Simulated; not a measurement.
# Al2O3: how settings move the results, part 3 of 4

Aim, for Al2O3: relax the cell with several choices of k mesh.

DFT LDA, scalar-relativistic, plane waves, PAW. The steps go on from the part before.

## 5. Relaxing with k mesh 6×6×6

input.yaml: that of step 4 with these lines changed.

```diff
@@ -14,3 +14,3 @@
 kpoints:
-  mp_grid: { grid: [3, 3, 3] }
+  mp_grid: { grid: [6, 6, 6] }
 hamiltonian:
```

Run with:

```bash
> dft run input.yaml --threads 1 --pin off --max-ram 2560MiB --backend cpu --events-out ev --progress --plain --runs-dir out
```

What it wrote:

```text
Warning: RAYON_NUM_THREADS=1 ignored (pool sized by the plan → 1); use --threads N
basis.fft_grid_basis auto: the FFT boxes are laid along the combinations [[1, 0, -1], [0, 1, -1], [0, 0, 1]] of the cell's own vectors, 3.002, 3.002 and 6.021 Å long. The dense box has 24×24×45 points. Along the cell's own vectors, as sized, it would have 45×45×45, 3.52 times as many. Of the 6 symmetry operations that the crystal satisfies within crystal.symmetry.tolerance (time reversal apart; of a slab, those that keep its plane) the dense box along the cell's own vectors carries 6, and the one as laid loses 4 of those. basis.fft_grid_basis: typed keeps the cell's own vectors: state it where this run's energies or levels are differenced outside the engine with another run's, or held beside a run that keeps those vectors.
Engine: dft, x86_64-unknown-linux-gnu
Pseudopotentials: kind: paw
Pseudopotential: Al, paw, valence charge 3, recommended cutoff 420 eV (normal), Al.paw
Pseudopotential: O, paw, valence charge 6, recommended cutoff 420 eV (normal), O.paw
Functional definition: SPW92
  exchange = slater_x
  correlation = pw_c
Crystal: 5 atoms, lattice volume = 44.998 Å³
Basis set: ecut = 420 eV, 841 PW (Γ), FFT grids on a1−a3, a2−a3, a3
Bands: 17, of which v1, the nominal top of the filled ones, is band 12 counted from 1 (11 counted from 0)
Symmetry: 6 space group operations
Space group: R3m (ITA 160), of the structure as read, at distance tolerance 3.6e-5 Å
k-points: 32 of 216 (time reversal used)
Non-local potential: Al, projectors of the file, l = 0: 2, l = 1: 2, l = 2: 1
Non-local potential: O, projectors of the file, l = 0: 2, l = 1: 2, l = 2: 1
PAW form: soft (Blöchl's): semilocal exchange-correlation on the pseudo side does not see the compensation charge
PAW frozen core: Al, regenerated for the run's functional, and the local potential with it (the file was generated under x = pbe(κ = 0.804, μ = 0.2195149727645171), c = pbe(β = 0.06672455060314922))
PAW frozen core: O, regenerated for the run's functional, and the local potential with it (the file was generated under x = pbe(κ = 0.804, μ = 0.2195149727645171), c = pbe(β = 0.06672455060314922))
PAW one-centre angular grid: Al, 110 points (default); XC on 64 Gauss nodes
PAW one-centre angular grid: O, 110 points (default); XC on 64 Gauss nodes
Initial density: superposition of atomic densities (neutral atoms: chi_scale 0, normalization atom), corrected by the library's trained network
Initial wavefunctions: pseudopotential atomic-orbital guess
Functional: x = slater, c = lda
SCF iter   1: F=—  HF=-2699.368781 eV  |F-HF|=—  |Δ(HF+E_count)|=         —  Δρ=1.53e-2  dr2=9.42e-2  ethr=1.77e-3  ⟨swp⟩=6.2  Hψ=3251  notcnv=0
preconditioner: auto → none  [insulator: Δε(μ)=4.059 eV  Ē_g=16.398 eV  σ=0.020 eV  W_gap=1.00  n_scr=10 (ndim 8)  ℏωp=27.1 eV  f_vac=0.000  D(μ)=0.00/eV (n_scr^D=0)  ε∞_Penn≈3.7]
SCF iter   2: F=—  HF=-2699.341196 eV  |F-HF|=—  |Δ(HF+E_count)|=   2.76e-2  Δρ=2.94e-3  dr2=2.77e-3  ethr=3.92e-4  ⟨swp⟩=2.8  Hψ=1202  notcnv=0  defer=29
SCF iter   3: F=—  HF=-2699.340256 eV  |F-HF|=—  |Δ(HF+E_count)|=   9.40e-4  Δρ=1.10e-3  dr2=2.78e-4  ethr=1.16e-5  ⟨swp⟩=3.0  Hψ=903  notcnv=0  defer=32
SCF iter   4: F=—  HF=-2699.340146 eV  |F-HF|=—  |Δ(HF+E_count)|=   1.10e-4  Δρ=7.27e-5  dr2=2.36e-6  ethr=1.16e-6  ⟨swp⟩=2.0  Hψ=800  notcnv=0  defer=32
SCF iter   5: F=—  HF=-2699.340145 eV  |F-HF|=—  |Δ(HF+E_count)|=   1.57e-6  Δρ=1.68e-5  dr2=5.52e-8  ethr=9.84e-9  ⟨swp⟩=2.0  Hψ=776  notcnv=0  defer=32
SCF iter   6: F=-2699.340145 eV  HF=-2699.340145 eV  |F-HF|=5.06e-9  |Δ(HF+E_count)|=   7.65e-9  Δρ=5.16e-6  dr2=6.93e-9  ethr=2.30e-10  ⟨swp⟩=6.1  Hψ=2588  notcnv=0
SCF 1 converged in 6 iterations: F = -2699.340145 eV  dr2 = 6.93e-9
relax step   1: F+E_penalty+E_count = -2699.34014456 eV  Δ(F+E_penalty+E_count) = +0.000e0 eV  max|allowed force component| = 1.856e-2 eV/Å  Δτ_max = 0.0000 Å  P = -3.920 GPa  Ω = 44.998 Å³  (6 SCF iters, dr2 threshold 1.00e-7 eV, accepted)
Crystal: 5 atoms, lattice volume = 44.638 Å³
Basis set: ecut = 420 eV, 829 PW (Γ), FFT grids on a1−a3, a2−a3, a3
Initial density: handed on by an earlier stage of this run
Initial wavefunctions: those handed on with the density
iter 1 solved again at ethr=5.17e-6 eV; its pass at ethr=3.10e-3 eV (dr2=1.24e-3 eV) is discarded
SCF iter   1: F=—  HF=-2699.350081 eV  |F-HF|=—  |Δ(HF+E_count)|=         —  Δρ=1.79e-3  dr2=1.25e-3  ethr=5.17e-6  ⟨swp⟩=2.1  Hψ=3190  notcnv=0
preconditioner: auto → none  [insulator: Δε(μ)=4.295 eV  Ē_g=16.609 eV  σ=0.020 eV  W_gap=1.00  n_scr=10 (ndim 8)  ℏωp=27.2 eV  f_vac=0.000  D(μ)=0.00/eV (n_scr^D=0)  ε∞_Penn≈3.7]
SCF iter   2: F=—  HF=-2699.349676 eV  |F-HF|=—  |Δ(HF+E_count)|=   4.05e-4  Δρ=3.35e-4  dr2=4.60e-5  ethr=5.17e-6  ⟨swp⟩=2.0  Hψ=852  notcnv=0
SCF iter   3: F=—  HF=-2699.349655 eV  |F-HF|=—  |Δ(HF+E_count)|=   2.15e-5  Δρ=1.22e-4  dr2=4.82e-6  ethr=1.91e-7  ⟨swp⟩=2.0  Hψ=857  notcnv=0
iter 4 did not close the SCF: its close was put off for the readings that it lacked (scf_convergence_deferred on its scf_iter line)
SCF iter   4: F=-2699.349652 eV  HF=-2699.349652 eV  |F-HF|=3.98e-8  |Δ(HF+E_count)|=   2.37e-6  Δρ=1.30e-5  dr2=5.92e-8  ethr=2.01e-8  ⟨swp⟩=2.0  Hψ=914  notcnv=0
iter 5 did not close the SCF: its close was put off for the readings that it lacked (scf_convergence_deferred on its scf_iter line)
SCF iter   5: F=-2699.349652 eV  HF=-2699.349652 eV  |F-HF|=2.02e-9  |Δ(HF+E_count)|=   1.77e-8  Δρ=3.40e-6  dr2=3.41e-9  ethr=2.47e-10  ⟨swp⟩=2.1  Hψ=820  notcnv=0
SCF iter   6: F=-2699.349652 eV  HF=-2699.349652 eV  |F-HF|=1.03e-10  |Δ(HF+E_count)|=  8.46e-10  Δρ=7.13e-7  dr2=1.73e-10  ethr=1.42e-11  ⟨swp⟩=1.0  Hψ=1507  notcnv=0
SCF 2 converged in 6 iterations: F = -2699.349652 eV  dr2 = 1.73e-10
relax step   2: F+E_penalty+E_count = -2699.34965227 eV  Δ(F+E_penalty+E_count) = -9.508e-3 eV  max|allowed force component| = 3.180e-2 eV/Å  Δτ_max = 0.0014 Å  P = -2.073 GPa  Ω = 44.638 Å³  energy of the carried Pulay correction = +2.533e-3 eV  (6 SCF iters, dr2 threshold 5.00e-7 eV, accepted)
Crystal: 5 atoms, lattice volume = 44.237 Å³
Basis set: ecut = 420 eV, 817 PW (Γ), FFT grids on a1−a3, a2−a3, a3
iter 1 solved again at ethr=6.88e-6 eV; its pass at ethr=3.10e-3 eV (dr2=1.65e-3 eV) is discarded
SCF iter   1: F=—  HF=-2699.355669 eV  |F-HF|=—  |Δ(HF+E_count)|=         —  Δρ=2.03e-3  dr2=1.64e-3  ethr=6.88e-6  ⟨swp⟩=1.0  Hψ=2886  notcnv=0
preconditioner: auto → none  [insulator: Δε(μ)=4.375 eV  Ē_g=16.706 eV  σ=0.020 eV  W_gap=1.00  n_scr=10 (ndim 8)  ℏωp=27.4 eV  f_vac=0.000  D(μ)=0.00/eV (n_scr^D=0)  ε∞_Penn≈3.7]
SCF iter   2: F=—  HF=-2699.355132 eV  |F-HF|=—  |Δ(HF+E_count)|=   5.36e-4  Δρ=3.76e-4  dr2=6.50e-5  ethr=6.84e-6  ⟨swp⟩=2.0  Hψ=951  notcnv=0
SCF iter   3: F=—  HF=-2699.355102 eV  |F-HF|=—  |Δ(HF+E_count)|=   2.98e-5  Δρ=1.32e-4  dr2=5.60e-6  ethr=2.71e-7  ⟨swp⟩=2.2  Hψ=857  notcnv=0
iter 4 did not close the SCF: its close was put off for the readings that it lacked (scf_convergence_deferred on its scf_iter line)
SCF iter   4: F=-2699.355099 eV  HF=-2699.355099 eV  |F-HF|=7.11e-8  |Δ(HF+E_count)|=   2.92e-6  Δρ=1.61e-5  dr2=1.02e-7  ethr=2.33e-8  ⟨swp⟩=2.3  Hψ=929  notcnv=0
iter 5 did not close the SCF: its close was put off for the readings that it lacked (scf_convergence_deferred on its scf_iter line)
SCF iter   5: F=-2699.355099 eV  HF=-2699.355099 eV  |F-HF|=1.55e-9  |Δ(HF+E_count)|=   3.41e-8  Δρ=3.49e-6  dr2=3.41e-9  ethr=4.25e-10  ⟨swp⟩=2.0  Hψ=814  notcnv=0
SCF iter   6: F=-2699.355099 eV  HF=-2699.355099 eV  |F-HF|=1.75e-10  |Δ(HF+E_count)|=  6.84e-10  Δρ=9.41e-7  dr2=2.46e-10  ethr=1.42e-11  ⟨swp⟩=1.0  Hψ=1512  notcnv=0
SCF 3 converged in 6 iterations: F = -2699.355099 eV  dr2 = 2.46e-10
relax step   3: F+E_penalty+E_count = -2699.35509933 eV  Δ(F+E_penalty+E_count) = -5.447e-3 eV  max|allowed force component| = 1.413e-2 eV/Å  Δτ_max = 0.0023 Å  P = +0.068 GPa  Ω = 44.237 Å³  energy of the carried Pulay correction = +5.384e-3 eV  (6 SCF iters, dr2 threshold 5.00e-7 eV, accepted)
Crystal: 5 atoms, lattice volume = 44.250 Å³
iter 1 solved again at ethr=1.79e-8 eV; its pass at ethr=3.10e-3 eV (dr2=4.29e-6 eV) is discarded
SCF iter   1: F=—  HF=-2699.355017 eV  |F-HF|=—  |Δ(HF+E_count)|=         —  Δρ=9.40e-5  dr2=4.27e-6  ethr=1.79e-8  ⟨swp⟩=1.0  Hψ=2723  notcnv=0
preconditioner: auto → none  [insulator: Δε(μ)=4.350 eV  Ē_g=16.689 eV  σ=0.020 eV  W_gap=1.00  n_scr=10 (ndim 8)  ℏωp=27.3 eV  f_vac=0.000  D(μ)=0.00/eV (n_scr^D=0)  ε∞_Penn≈3.7]
SCF iter   2: F=—  HF=-2699.355016 eV  |F-HF|=—  |Δ(HF+E_count)|=   1.42e-6  Δρ=2.38e-5  dr2=1.94e-7  ethr=1.78e-8  ⟨swp⟩=2.3  Hψ=832  notcnv=0
iter 3 did not close the SCF: its close was put off for the readings that it lacked (scf_convergence_deferred on its scf_iter line)
SCF iter   3: F=-2699.355016 eV  HF=-2699.355016 eV  |F-HF|=4.48e-9  |Δ(HF+E_count)|=   7.07e-8  Δρ=7.36e-6  dr2=9.97e-9  ethr=8.08e-10  ⟨swp⟩=2.5  Hψ=822  notcnv=0
iter 4 did not close the SCF: its close was put off for the readings that it lacked (scf_convergence_deferred on its scf_iter line)
SCF iter   4: F=-2699.355016 eV  HF=-2699.355016 eV  |F-HF|=2.49e-10  |Δ(HF+E_count)|=   3.41e-9  Δρ=1.07e-6  dr2=3.17e-10  ethr=4.16e-11  ⟨swp⟩=2.5  Hψ=922  notcnv=0
iter 5 did not close the SCF: its close was put off for the readings that it lacked (scf_convergence_deferred on its scf_iter line)
SCF iter   5: F=-2699.355016 eV  HF=-2699.355016 eV  |F-HF|=2.27e-12  |Δ(HF+E_count)|=  9.60e-11  Δρ=1.61e-7  dr2=6.21e-12  ethr=1.32e-12  ⟨swp⟩=2.0  Hψ=829  notcnv=0
SCF iter   6: F=-2699.355016 eV  HF=-2699.355016 eV  |F-HF|=0.00e0  |Δ(HF+E_count)|=  4.55e-13  Δρ=3.48e-8  dr2=2.95e-13  ethr=1.00e-12  ⟨swp⟩=1.0  Hψ=1216  notcnv=0
SCF 4 converged in 6 iterations: F = -2699.355016 eV  dr2 = 2.95e-13
relax step   4: F+E_penalty+E_count = -2699.35501590 eV  Δ(F+E_penalty+E_count) = +8.343e-5 eV  max|allowed force component| = 6.842e-3 eV/Å  Δτ_max = 0.0005 Å  P = -0.001 GPa  Ω = 44.250 Å³  energy of the carried Pulay correction = +5.291e-3 eV  (6 SCF iters, dr2 threshold 1.25e-8 eV, accepted)
Initial wavefunctions: pseudopotential atomic-orbital guess (no wavefunctions were taken with the density)
iter 1 solved again at ethr=1.79e-8 eV; its pass at ethr=3.10e-3 eV (dr2=4.30e-6 eV) is discarded
SCF iter   1: F=—  HF=-2699.349671 eV  |F-HF|=—  |Δ(HF+E_count)|=         —  Δρ=2.16e-4  dr2=2.93e-6  ethr=1.79e-8  ⟨swp⟩=3.3  Hψ=4779  notcnv=0
preconditioner: auto → none  [insulator: Δε(μ)=4.351 eV  Ē_g=16.689 eV  σ=0.020 eV  W_gap=1.00  n_scr=10 (ndim 8)  ℏωp=27.3 eV  f_vac=0.000  D(μ)=0.00/eV (n_scr^D=0)  ε∞_Penn≈3.7]
SCF iter   2: F=—  HF=-2699.349672 eV  |F-HF|=—  |Δ(HF+E_count)|=   8.87e-7  Δρ=9.54e-5  dr2=5.20e-7  ethr=1.22e-8  ⟨swp⟩=2.8  Hψ=945  notcnv=0
SCF iter   3: F=—  HF=-2699.349672 eV  |F-HF|=—  |Δ(HF+E_count)|=   7.16e-7  Δρ=1.91e-5  dr2=2.29e-8  ethr=2.17e-9  ⟨swp⟩=1.0  Hψ=544  notcnv=0
SCF iter   4: F=—  HF=-2699.349672 eV  |F-HF|=—  |Δ(HF+E_count)|=   4.33e-9  Δρ=1.29e-6  dr2=2.63e-10  ethr=9.56e-11  ⟨swp⟩=2.0  Hψ=831  notcnv=0
iter 5 did not close the SCF: its close was put off for the readings that it lacked (scf_convergence_deferred on its scf_iter line)
SCF iter   5: F=-2699.349672 eV  HF=-2699.349672 eV  |F-HF|=1.32e-11  |Δ(HF+E_count)|=  3.55e-11  Δρ=3.40e-7  dr2=2.61e-11  ethr=1.10e-12  ⟨swp⟩=2.2  Hψ=832  notcnv=0
SCF iter   6: F=-2699.349672 eV  HF=-2699.349672 eV  |F-HF|=0.00e0  |Δ(HF+E_count)|=  4.55e-12  Δρ=4.88e-8  dr2=5.98e-13  ethr=1.00e-12  ⟨swp⟩=3.0  Hψ=1857  notcnv=0
SCF 5 converged in 6 iterations: F = -2699.349672 eV  dr2 = 5.98e-13
relax step   5: F+E_penalty+E_count = -2699.34967232 eV  Δ(F+E_penalty+E_count) = +5.344e-3 eV  max|allowed force component| = 6.895e-3 eV/Å  Δτ_max = 0.0000 Å  P = -0.189 GPa  Ω = 44.250 Å³  stress off target by 2.06e-1 GPa  SCF on the basis re-selected at this cell (its energy is not comparable with the rows above)  (6 SCF iters)
basis re-selected at this cell: Δ(F+E_penalty+E_count) = +5.344e-3 eV, ΔP = -0.188 GPa vs the last step (what re-selecting the basis moved, of the pressure what is left beyond the Pulay correction that the steps carried, after the strain that the cell walked since its last selection, with what the two solves' SCF thresholds leave and, on support functions, any second-order correction that the steps lacked; it is no measure of the basis error at this ecutwfc). The dense FFT grid was sized anew with the basis: this SCF ran on 20×20×40 points, the steps before it on 24×24×45, so part of this shift can come from that change (see relax.cell in the input reference). This SCF's stress stands 2.06e-1 GPa from its target on what of the cell is left free (relax.cell.stress_tol is 5.00e-2 GPa) and its largest allowed force component is 6.89e-3 eV/Å (relax.f_tol is 1.00e-2 eV/Å): not within both, so this SCF does not close the relaxation
Crystal: 5 atoms, lattice volume = 44.217 Å³
iter 1 solved again at ethr=6.59e-8 eV; its pass at ethr=3.10e-3 eV (dr2=1.58e-5 eV) is discarded
SCF iter   1: F=—  HF=-2699.349943 eV  |F-HF|=—  |Δ(HF+E_count)|=         —  Δρ=2.08e-4  dr2=1.56e-5  ethr=6.59e-8  ⟨swp⟩=2.6  Hψ=3008  notcnv=0
preconditioner: auto → none  [insulator: Δε(μ)=4.360 eV  Ē_g=16.699 eV  σ=0.020 eV  W_gap=1.00  n_scr=10 (ndim 8)  ℏωp=27.4 eV  f_vac=0.000  D(μ)=0.00/eV (n_scr^D=0)  ε∞_Penn≈3.7]
SCF iter   2: F=—  HF=-2699.349937 eV  |F-HF|=—  |Δ(HF+E_count)|=   5.19e-6  Δρ=5.15e-5  dr2=7.17e-7  ethr=6.48e-8  ⟨swp⟩=2.0  Hψ=840  notcnv=0
iter 3 did not close the SCF: its close was put off for the readings that it lacked (scf_convergence_deferred on its scf_iter line)
SCF iter   3: F=-2699.349937 eV  HF=-2699.349937 eV  |F-HF|=3.35e-8  |Δ(HF+E_count)|=   2.92e-7  Δρ=1.80e-5  dr2=6.77e-8  ethr=2.99e-9  ⟨swp⟩=2.0  Hψ=862  notcnv=0
iter 4 did not close the SCF: its close was put off for the readings that it lacked (scf_convergence_deferred on its scf_iter line)
SCF iter   4: F=-2699.349937 eV  HF=-2699.349937 eV  |F-HF|=6.23e-10  |Δ(HF+E_count)|=   2.64e-8  Δρ=1.98e-6  dr2=1.02e-9  ethr=2.82e-10  ⟨swp⟩=2.0  Hψ=915  notcnv=0
iter 5 did not close the SCF: its close was put off for the readings that it lacked (scf_convergence_deferred on its scf_iter line)
SCF iter   5: F=-2699.349937 eV  HF=-2699.349937 eV  |F-HF|=2.64e-11  |Δ(HF+E_count)|=  2.66e-10  Δρ=4.56e-7  dr2=4.79e-11  ethr=4.27e-12  ⟨swp⟩=2.0  Hψ=812  notcnv=0
SCF iter   6: F=-2699.349937 eV  HF=-2699.349937 eV  |F-HF|=1.36e-12  |Δ(HF+E_count)|=  1.05e-11  Δρ=1.13e-7  dr2=2.82e-12  ethr=1.00e-12  ⟨swp⟩=1.0  Hψ=1225  notcnv=0
SCF 6 converged in 6 iterations: F = -2699.349937 eV  dr2 = 2.82e-12
relax step   6: F+E_penalty+E_count = -2699.34993700 eV  Δ(F+E_penalty+E_count) = -2.647e-4 eV  max|allowed force component| = 3.281e-3 eV/Å  Δτ_max = 0.0009 Å  P = -0.001 GPa  Ω = 44.217 Å³  energy of the carried Pulay correction = +2.391e-4 eV  (6 SCF iters, dr2 threshold 1.07e-7 eV, accepted)
iter 1 solved again at ethr=1.06e-8 eV; its pass at ethr=3.10e-3 eV (dr2=2.54e-6 eV) is discarded
SCF iter   1: F=—  HF=-2699.349643 eV  |F-HF|=—  |Δ(HF+E_count)|=         —  Δρ=1.17e-5  dr2=8.60e-9  ethr=1.06e-8  ⟨swp⟩=3.0  Hψ=4783  notcnv=0
preconditioner: auto → none  [insulator: Δε(μ)=4.358 eV  Ē_g=16.698 eV  σ=0.020 eV  W_gap=1.00  n_scr=10 (ndim 8)  ℏωp=27.4 eV  f_vac=0.000  D(μ)=0.00/eV (n_scr^D=0)  ε∞_Penn≈3.7]
SCF iter   2: F=—  HF=-2699.349643 eV  |F-HF|=—  |Δ(HF+E_count)|=  6.41e-10  Δρ=5.19e-6  dr2=1.54e-9  ethr=3.58e-11  ⟨swp⟩=2.0  Hψ=844  notcnv=0
SCF iter   3: F=—  HF=-2699.349643 eV  |F-HF|=—  |Δ(HF+E_count)|=  5.62e-10  Δρ=1.07e-6  dr2=7.55e-11  ethr=6.43e-12  ⟨swp⟩=1.2  Hψ=596  notcnv=0
iter 4 did not close the SCF: its close was put off for the readings that it lacked (scf_convergence_deferred on its scf_iter line)
SCF iter   4: F=-2699.349643 eV  HF=-2699.349643 eV  |F-HF|=9.09e-13  |Δ(HF+E_count)|=  2.36e-11  Δρ=7.68e-8  dr2=9.06e-13  ethr=1.00e-12  ⟨swp⟩=2.0  Hψ=810  notcnv=0
iter 5 did not close the SCF: its close was put off for the readings that it lacked (scf_convergence_deferred on its scf_iter line)
SCF iter   5: F=-2699.349643 eV  HF=-2699.349643 eV  |F-HF|=4.55e-13  |Δ(HF+E_count)|=  4.55e-13  Δρ=1.80e-8  dr2=8.18e-14  ethr=1.00e-12  ⟨swp⟩=1.0  Hψ=544  notcnv=0
iter 6 did not close the SCF: its close was put off for the readings that it lacked (scf_convergence_deferred on its scf_iter line)
SCF iter   6: F=-2699.349643 eV  HF=-2699.349643 eV  |F-HF|=9.09e-13  |Δ(HF+E_count)|=  1.36e-12  Δρ=3.26e-9  dr2=2.80e-15  ethr=1.00e-12  ⟨swp⟩=1.0  Hψ=544  notcnv=0
iter 7 did not close the SCF: its close was put off for the readings that it lacked (scf_convergence_deferred on its scf_iter line)
SCF iter   7: F=-2699.349643 eV  HF=-2699.349643 eV  |F-HF|=4.55e-13  |Δ(HF+E_count)|=  9.09e-13  Δρ=7.61e-10  dr2=1.76e-16  ethr=1.00e-12  ⟨swp⟩=1.0  Hψ=544  notcnv=0
SCF iter   8: F=-2699.349643 eV  HF=-2699.349643 eV  |F-HF|=0.00e0  |Δ(HF+E_count)|=    0.00e0  Δρ=1.68e-10  dr2=1.28e-17  ethr=1.00e-12  ⟨swp⟩=1.0  Hψ=1216  notcnv=0
SCF 7 converged in 8 iterations: F = -2699.349643 eV  dr2 = 1.28e-17
relax step   7: F+E_penalty+E_count = -2699.34964312 eV  Δ(F+E_penalty+E_count) = +2.939e-4 eV  max|allowed force component| = 3.294e-3 eV/Å  Δτ_max = 0.0000 Å  P = -0.007 GPa  Ω = 44.217 Å³  stress off target by 3.46e-2 GPa  SCF on the basis re-selected at this cell (its energy is not comparable with the rows above)  (8 SCF iters)
basis re-selected at this cell: Δ(F+E_penalty+E_count) = +2.939e-4 eV, ΔP = -0.005 GPa vs the last step (what re-selecting the basis moved, of the pressure what is left beyond the Pulay correction that the steps carried, after the strain that the cell walked since its last selection, with what the two solves' SCF thresholds leave and, on support functions, any second-order correction that the steps lacked; it is no measure of the basis error at this ecutwfc). This SCF's stress stands 3.46e-2 GPa from its target on what of the cell is left free (relax.cell.stress_tol is 5.00e-2 GPa) and its largest allowed force component is 3.29e-3 eV/Å (relax.f_tol is 1.00e-2 eV/Å): within both
SCF converged after 8 iterations
Free energy (F): -2699.349643 eV
Harris-Foulkes:  -2699.349643 eV  (|F-HF|=0.00e0)
Internal energy: -2699.349643 eV  (E = F + TS)
E sigma→0 (E₀):  -2699.349643 eV
Fermi energy:    9.920488 eV
--- Per-component energies (eV) ---
  E_band       = 16.922685
  E_kinetic    = 587.974742
  E_local      = -1025.217256  (includes V_loc(G=0)·N_el)
  E_nonlocal   = 170.106268
  E_hartree    = 375.322686
  E_xc         = -301.588462
  E_vxc        = -345.373879  (∫ρ·V_xc dr)
  E_paw        = -1330.525579  (= ΣΔE_a)
  E_vpaw       = -121.220348  (= ΣTr[D̂ρ^β])
  E_aug_tail   = 0.007787  (compensation charges beyond the density's cutoff)
  E_ewald      = -1175.832026
  E_core_change = 0.402198  (= ΣΔE_core)
  E_smearing   = -0.000000  (= −TS)
  E_closure    = 0.000000  (closes the sum)
  Σ components = -2699.349643   (vs F -2699.349643, Δ=0.00e0)
--- Forces (eV/Å), atoms counted from 1 ---
  atom   1  Al     0.00000000    -0.00000000     0.00198987
  atom   2  Al     0.00000000     0.00000000    -0.00014319
  atom   3  O     -0.00000000    -0.00000000     0.00173367
  atom   4  O      0.00000000     0.00000000    -0.00330280
  atom   5  O      0.00000000     0.00000000    -0.00032087
  max |Σ_I F_I| component: 4.33e-5 eV/Å
--- Stress (GPa, compression-positive) ---
        0.007435       0.000000      -0.000000
        0.000000       0.007435       0.000000
       -0.000000       0.000000      -0.034639
  P = ⅓ Tr σ = -0.0066 GPa (-0.066 kbar)
--- Band table (eV; the first three rows and the last of 32) ---
  k-point 0: bands = ["-11.9851", "-10.1469", "-8.9871", "2.6058", "3.1867", "3.8047", "3.8047", "5.7343", "5.7343", "6.6657", "6.6657", "7.7414", "12.0996", "15.3548", "15.5640", "20.0885", "20.0885"]
  k-point 1: bands = ["-11.6872", "-9.9892", "-8.8703", "1.9371", "2.8904", "3.6363", "3.7708", "5.1902", "5.4272", "5.9814", "6.6740", "7.3822", "13.3771", "15.8709", "16.3479", "19.3013", "19.9244"]
  k-point 2: bands = ["-10.9754", "-9.6146", "-8.7369", "0.7406", "2.1407", "3.0448", "3.3300", "4.4789", "4.9286", "5.7651", "6.6032", "6.8430", "14.5390", "15.8797", "17.2426", "19.1917", "19.8233"]
  k-point 31: bands = ["-11.6859", "-10.8806", "-8.4683", "1.5058", "3.7874", "3.7874", "5.5355", "5.8147", "5.8147", "5.9427", "6.5994", "6.5994", "13.5219", "14.2727", "15.2903", "20.0149", "20.0149"]
--- Relaxed structure (5 steps of the walk, 5 accepted, 2 SCFs on fresh bases) ---
  F+E_penalty+E_count = -2699.34964312 eV   max|allowed force component| = 3.294e-3 eV/Å   (the final SCF, on the basis selected at the relaxed cell)
  cell:  # Å, volume = 44.2168 Å³
    - [1.4940580531588772, 0.862594819159679, 5.71823199187532]
    - [-1.4940580531588772, 0.862594819159679, 5.71823199187532]
    - [5.798967325044951e-19, -1.7251896383689371, 5.718231991867841]
  atoms:
    - { symbol: Al, position: [0.8070175122780612, 0.8070175122780612, 0.8070175122780613] }
    - { symbol: Al, position: [0.3066567560312548, 0.3066567560312548, 0.3066567560312548] }
    - { symbol: O, position: [0.9718587035929727, 0.9718587035929727, 0.9718587035929726] }
    - { symbol: O, position: [0.41789761577839013, 0.41789761577839013, 0.41789761577839013] }
    - { symbol: O, position: [0.1935683923193211, 0.1935683923193211, 0.1935683923193211] }
```

Run time: 36 s. Hardware: 1 thread of Intel Xeon at 2.50GHz (Skylake/Cascade Lake), shared host; peak memory 0.34 GiB.

The steps of the relaxation:

| step | energy from step 1 (eV/cell) | largest force component (eV/Å) | pressure (GPa) | volume (Å³) |
| --- | --- | --- | --- | --- |
| 1 | 0.0000 | 0.0186 | -3.92 | 45.00 |
| 2 | -0.0095 | 0.0318 | -2.07 | 44.64 |
| 3 | -0.0150 | 0.0141 | 0.07 | 44.24 |
| 4 | -0.0149 | 0.0068 | 0.00 | 44.25 |
| 5 | -0.0095 | 0.0069 | -0.19 | 44.25 |
| 6 | -0.0098 | 0.0033 | 0.00 | 44.22 |
| 7 | -0.0095 | 0.0033 | -0.01 | 44.22 |

Step 1 is the start. Steps 5, 7 each repeat the geometry before them on a plane-wave basis chosen anew, so the energy can jump there without any move.

Lengths and angles in the start's conventional setting:

|  | before | after | change |
| --- | --- | --- | --- |
| a (Å) | 3.002 | 2.988 | -0.5 % |
| b (Å) | 3.002 | 2.988 | -0.5 % |
| c (Å) | 17.300 | 17.155 | -0.8 % |
| volume (Å³/atom) | 9.00 | 8.84 | -1.7 % |
| shortest distance (Å) | 1.733 | 1.725 | -0.5 % |
| space group (0.01 Å) | R3m | R3m | same |

Forces and stress were held to the start's 6 operations: a distortion of lower symmetry was not tested.

This run gives -539.8699 eV/atom at zero smearing, volume 8.84 Å³/atom and a gap of 4.36 eV on the mesh.

(Continued in part 4 of 4.)
